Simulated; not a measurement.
**AlGeH₅ (singlet): one geometry, many settings at distance Al2–H7 = 1.974 Å**

Aim: run AlGeH₅ (singlet) at one geometry under a spread of methods and options, and see what each costs and gives.

Computed with an electronic-structure code, Gaussian basis. Level: the settings change from run to run.

26 further runs of the same task are left out: 1 for a mislabelled method, 18 that didn't finish, 7 set aside as unsound or not needed.

## 1. The geometry

The geometry derives from a PBE0/def2-TZVP stationary point (not a proven minimum). One bond is set to the value named and the two fragments are kept rigid. No spin-orbit coupling is included. The filled d shell of Ge may be among the frozen orbitals whatever the setting's name suggests; the logs give the count.

7 atoms, charge 0, spin multiplicity 1.

Atoms are counted from 1 here; the program's logs count them from 0.

Bond lengths: Ge1–Al2 2.479 Å, Ge1–H3 1.541 Å, Ge1–H4 1.543 Å, Ge1–H5 1.543 Å, Al2–H6 1.588 Å, Al2–H7 1.974 Å. Angles: Al2–Ge1–H3 113.9°, Al2–Ge1–H4 111.3°, Al2–Ge1–H5 111.3°, H3–Ge1–H4 106.9°, H3–Ge1–H5 106.9°, H4–Ge1–H5 106.0°, Ge1–Al2–H6 121.3°, Ge1–Al2–H7 119.4°, H6–Al2–H7 119.3°.

## 2. BCCD(T) on UHF/cc-pVDZ

in.yaml reads:

```yaml
crystal:
  periodic: [false, false, false]
  atoms:
    - {symbol: Ge, position_ang: [0.000000, 0.004135, 0.687208]}
    - {symbol: Al, position_ang: [0.000000, 0.004261, -1.791505]}
    - {symbol: H, position_ang: [0.000000, 1.412261, 1.312142]}
    - {symbol: H, position_ang: [1.232737, -0.735515, 1.248279]}
    - {symbol: H, position_ang: [-1.232737, -0.735515, 1.248279]}
    - {symbol: H, position_ang: [0.000000, 1.361411, -2.615534]}
    - {symbol: H, position_ang: [0.000000, -1.714711, -2.761975]}
basis:
  gaussian: {orbitals: cc-pVDZ}
magnetization: {spin_polarized: true, initial_magnetization: 0}
correlation: {method: bccd_t, electrons: outside_noble_gas}
```

On the command line:

```
$ dft run in.yaml --threads 1 --pin off --events-out ev --progress --plain --max-ram 2393MiB
```

What it wrote:

```text
Functional definition: HF
  name "HF"
  cite "Fock, Z. Phys. 61, 126 (1930) doi:10.1007/BF01340294"
  parent pbe
  exchange = exact_x
  correlation = 0
721 factors; integrals over basis functions are off by at most 1.2e-3 eV
mean field evaluation 1: about -63132.6346 eV, gradient 8.2e0 eV
mean field evaluation 2: about -63132.6481 eV, gradient 8.2e0 eV
mean field evaluation 4: about -63133.5206 eV, gradient 4.5e-1 eV
mean field evaluation 8: about -63133.5235 eV, gradient 1.4e-4 eV
mean field evaluation 16: about -63133.5234 eV, gradient 9.4e-2 eV
mean field -63133.52353108 eV, -2320.1141963278 hartree, gradient 2.0e-6 eV, S^2 0.000000; 0 other end points of the search recorded, 0 dependent functions left out
19 core orbitals not correlated: weight in the atoms' cores, before any rotation towards them, 0.999 or more for the frozen orbitals, at most 0.000 for the correlated occupied ones
reference -63133.52353108 eV, -2320.1141963278 hartree; 6, 6 occupied and 45, 45 virtual orbitals, 721 factors
second order -4.62620235 eV of doubles, -0.00000000 eV of singles
cycle   1  -5.53090026 eV  change   -9.0e-1 eV  update   7.6e-2
cycle   2  -5.86669155 eV  change   -3.4e-1 eV  update   2.8e-2
cycle   3  -5.87735706 eV  change   -1.1e-2 eV  update   7.4e-3
cycle   4  -5.87481940 eV  change    2.5e-3 eV  update   2.3e-3
cycle   5  -5.87392938 eV  change    8.9e-4 eV  update   7.9e-4
cycle   6  -5.87356684 eV  change    3.6e-4 eV  update   2.3e-4
cycle   7  -5.87353603 eV  change    3.1e-5 eV  update   8.1e-5
cycle   8  -5.87358365 eV  change   -4.8e-5 eV  update   2.4e-5
cycle   9  -5.87358365 eV  change  -3.3e-10 eV  update   7.7e-6
perturbative correction -0.13349280 eV, -0.0049057698 hartree
Total energy: -63139.53060752 eV, -2320.3349523154 hartree
```

Run time: 3 s. Hardware: 1 thread of Arm Neoverse V2, shared host.

From the report: ⟨S²⟩ of the determinant 0.000 (pure singlet: 0.00); correlation -6.0071 eV; largest double amplitude 0.05.

## 3. BCCD on RHF/cc-pVDZ

in.yaml: that of step 2 with these lines changed.

```diff
@@ -12,3 +12,3 @@
   gaussian: {orbitals: cc-pVDZ}
-magnetization: {spin_polarized: true, initial_magnetization: 0}
-correlation: {method: bccd_t, electrons: outside_noble_gas}
+magnetization: {spin_polarized: false}
+correlation: {method: bccd, electrons: outside_noble_gas, diis_vectors: 2}
```

Same command.

What it wrote, cut to the lines that bear on the results:

```text
Functional definition: HF
  name "HF"
  cite "Fock, Z. Phys. 61, 126 (1930) doi:10.1007/BF01340294"
  parent pbe
[...]
721 factors; integrals over basis functions are off by at most 1.2e-3 eV
[...]
mean field -63133.52353108 eV, -2320.1141963278 hartree, gradient 2.4e-6 eV, S^2 0.000000; 0 other end points of the search recorded, 0 dependent functions left out
19 core orbitals not correlated: weight in the atoms' cores, before any rotation towards them, 0.999 or more for the frozen orbitals, at most 0.000 for the correlated occupied ones
reference -63133.52353108 eV, -2320.1141963278 hartree; 6, 6 occupied and 45, 45 virtual orbitals, 721 factors
second order -4.62620231 eV of doubles, -0.00000000 eV of singles
cycle   1  -5.53090028 eV  change   -9.0e-1 eV  update   7.6e-2
[...]
cycle  11  -5.87357704 eV  change   -1.3e-6 eV  update   5.6e-6
Total energy: -63139.39710812 eV, -2320.3300463028 hartree
```

Run time: 1.5 s. Hardware: 1 thread of Arm Neoverse V2, shared host.

From the report: correlation -5.8736 eV; largest double amplitude 0.05.

## 4. CCSD(T) on RHF/cc-pVDZ

in.yaml: that of step 3 with these lines changed.

```diff
@@ -13,2 +13,4 @@
 magnetization: {spin_polarized: false}
-correlation: {method: bccd, electrons: outside_noble_gas, diis_vectors: 2}
+correlation: {method: ccsd_t, electrons: outside_noble_gas}
+scf: {lower_state_search: full}
+output: {forces: true}
```

The command is unchanged.

What it wrote, cut to the lines that bear on the results:

```text
Functional definition: HF
  name "HF"
  cite "Fock, Z. Phys. 61, 126 (1930) doi:10.1007/BF01340294"
  parent pbe
[...]
721 factors; integrals over basis functions are off by at most 1.2e-3 eV
[...]
mean field -63133.52353108 eV, -2320.1141963278 hartree, gradient 2.4e-6 eV, S^2 0.000000; 0 other end points of the search recorded, 0 dependent functions left out
19 core orbitals not correlated: weight in the atoms' cores, before any rotation towards them, 0.999 or more for the frozen orbitals, at most 0.000 for the correlated occupied ones
reference -63133.52353108 eV, -2320.1141963278 hartree; 6, 6 occupied and 45, 45 virtual orbitals, 721 factors
second order -4.62620231 eV of doubles, -0.00000000 eV of singles
cycle   1  -5.51858053 eV  change   -8.9e-1 eV  update   7.6e-2
[...]
cycle  10  -5.87811028 eV  change    2.9e-6 eV  update   2.1e-6
perturbative correction -0.12811425 eV, -0.0047081117 hartree
[...]
Total energy: -63139.52975560 eV, -2320.3349210081 hartree
Atom 0 at     0.000000     0.004135     0.687208 Å, force     0.000000    -0.090476     0.205198 eV/Å
Atom 1 at     0.000000     0.004261    -1.791505 Å, force     0.000000    -2.039941    -1.387098 eV/Å
Atom 2 at     0.000000     1.412261     1.312142 Å, force    -0.000000     0.158410     0.015530 eV/Å
Atom 3 at     1.232737    -0.735515     1.248279 Å, force     0.125813    -0.067988     0.030447 eV/Å
Atom 4 at    -1.232737    -0.735515     1.248279 Å, force    -0.125813    -0.067988     0.030447 eV/Å
Atom 5 at     0.000000     1.361411    -2.615534 Å, force     0.000000    -0.040524    -0.089118 eV/Å
Atom 6 at     0.000000    -1.714711    -2.761975 Å, force    -0.000000     2.148508     1.194593 eV/Å
Dipole moment:     0.000000     0.137203     0.006877 e Å
```

Run time: 3.7 s. Hardware: 1 thread of Arm Neoverse V2, shared host.

From the report: correlation -6.0062 eV; T1 0.013; largest double amplitude 0.06.

## 5. CISD/6-31G*

in.yaml: that of step 4 with these lines changed.

```diff
@@ -11,6 +11,5 @@
 basis:
-  gaussian: {orbitals: cc-pVDZ}
-magnetization: {spin_polarized: false}
-correlation: {method: ccsd_t, electrons: outside_noble_gas}
-scf: {lower_state_search: full}
+  gaussian: {orbitals: "6-31G*"}
+correlation: {active_space: {ras: {orbitals: [6, 0, 39], electrons: 12, max_holes: 2, max_particles: 2}, fixed_orbitals: true}}
+accuracy: high
 output: {forces: true}
```

Launched as before.

What it wrote, cut to the lines that bear on the results:

```text
Functional definition: HF
  name "HF"
  cite "Fock, Z. Phys. 61, 126 (1930) doi:10.1007/BF01340294"
  parent pbe
[...]
1278 factors; integrals over basis functions are off by at most 4.8e-9 eV
[...]
mean field -63126.02783707 eV, -2319.8387346538 hartree, gradient 2.8e-8 eV, S^2 0.000000; 0 other end points of the search recorded, 0 dependent functions left out
reference -63126.02783707 eV, -2319.8387346538 hartree; 25, 25 occupied and 39, 39 virtual orbitals, 1278 factors
state -63130.36294876 eV, -2319.9980470701 hartree
[...]
Total energy: -63130.36294876 eV, -2319.9980470701 hartree
Atom 0 at     0.000000     0.004135     0.687208 Å, force     0.000000    -0.091044    -0.057792 eV/Å
Atom 1 at     0.000000     0.004261    -1.791505 Å, force     0.000000    -2.161670    -1.247581 eV/Å
Atom 2 at     0.000000     1.412261     1.312142 Å, force     0.000000     0.242832     0.059082 eV/Å
Atom 3 at     1.232737    -0.735515     1.248279 Å, force     0.197650    -0.108373     0.069400 eV/Å
Atom 4 at    -1.232737    -0.735515     1.248279 Å, force    -0.197650    -0.108373     0.069400 eV/Å
Atom 5 at     0.000000     1.361411    -2.615534 Å, force    -0.000000     0.007435    -0.119443 eV/Å
Atom 6 at     0.000000    -1.714711    -2.761975 Å, force    -0.000000     2.219192     1.226934 eV/Å
Dipole moment:     0.000000     0.146379     0.006908 e Å
```

It took 6 s on 1 thread of Arm Neoverse V2, shared host.

From the report: 41,733 determinants.

## 6. CCSD(T) on UHF/STO-3G

in.yaml: that of step 5 with these lines changed.

```diff
@@ -11,5 +11,5 @@
 basis:
-  gaussian: {orbitals: "6-31G*"}
-correlation: {active_space: {ras: {orbitals: [6, 0, 39], electrons: 12, max_holes: 2, max_particles: 2}, fixed_orbitals: true}}
-accuracy: high
+  gaussian: {orbitals: STO-3G}
+magnetization: {spin_polarized: true, initial_magnetization: 0}
+correlation: {method: ccsd_t, electrons: all, diis_vectors: 1}
 output: {forces: true}
```

Same command.

What it wrote, cut to the lines that bear on the results:

```text
Functional definition: HF
  name "HF"
  cite "Fock, Z. Phys. 61, 126 (1930) doi:10.1007/BF01340294"
  parent pbe
[...]
336 factors; integrals over basis functions are off by at most 8.0e-5 eV
[...]
mean field -62412.25326676 eV, -2293.6080030088 hartree, gradient 7.2e-7 eV, S^2 0.000000; 3 other end points of the search recorded, 0 dependent functions left out
reference -62412.25326676 eV, -2293.6080030088 hartree; 25, 25 occupied and 7, 7 virtual orbitals, 336 factors
second order -2.34066688 eV of doubles, -0.00000000 eV of singles
cycle   1  -2.97877569 eV  change   -6.4e-1 eV  update   7.8e-2
[...]
cycle  21  -3.38390559 eV  change   -2.8e-7 eV  update   4.6e-7
perturbative correction -0.04672012 eV, -0.0017169329 hartree
[...]
Total energy: -62415.68389248 eV, -2293.7340761785 hartree
Atom 0 at     0.000000     0.004135     0.687208 Å, force     0.000000    -0.153785     0.296448 eV/Å
Atom 1 at     0.000000     0.004261    -1.791505 Å, force    -0.000000    -2.706588    -1.753470 eV/Å
Atom 2 at     0.000000     1.412261     1.312142 Å, force     0.000000    -1.448336    -0.601253 eV/Å
Atom 3 at     1.232737    -0.735515     1.248279 Å, force    -1.277526     0.791939    -0.521239 eV/Å
Atom 4 at    -1.232737    -0.735515     1.248279 Å, force     1.277526     0.791939    -0.521239 eV/Å
Atom 5 at     0.000000     1.361411    -2.615534 Å, force     0.000000    -1.335272     0.813994 eV/Å
Atom 6 at     0.000000    -1.714711    -2.761975 Å, force    -0.000000     4.060102     2.286760 eV/Å
Dipole moment:    -0.000000     0.078380    -0.173433 e Å
```

Run time: 6 s. Hardware: 1 thread of Arm Neoverse V2, shared host.

From the report: ⟨S²⟩ of the determinant 0.000 (pure singlet: 0.00); correlation -3.4306 eV; T1 0.005; largest double amplitude 0.11.

## 7. All runs side by side

Where basis and cores are those of an earlier RCCSDT(Q)/cc-pVDZ run (-63139.5650 eV), and the state is the same kind, the miss against it is given.

```
                 level         correlated  functions  energy (eV)  from RCCSDT(Q) (meV)   time
BCCD(T) on UHF/cc-pVDZ  outside noble gas         70  -63139.5306                  34.4    3 s
   BCCD on RHF/cc-pVDZ  outside noble gas         70  -63139.3971                 167.9  1.5 s
CCSD(T) on RHF/cc-pVDZ  outside noble gas         70  -63139.5298                  35.2  3.7 s
           CISD/6-31G*  outside noble gas         64  -63130.3629                          6 s
 CCSD(T) on UHF/STO-3G                all         32  -62415.6839                          6 s
```

## 8. Results

```
quantity                       value
    runs                           5
quickest  BCCD on RHF/cc-pVDZ, 1.5 s
 slowest            CISD/6-31G*, 6 s
```

In words: Total energies in different bases, with other cores or another treatment of relativity can't be set against each other. CISD/6-31G* took 4 times as long as BCCD on RHF/cc-pVDZ; the jobs differ in more than the method. Among the correlated runs with a miss given, it spans +34 to +168 meV.
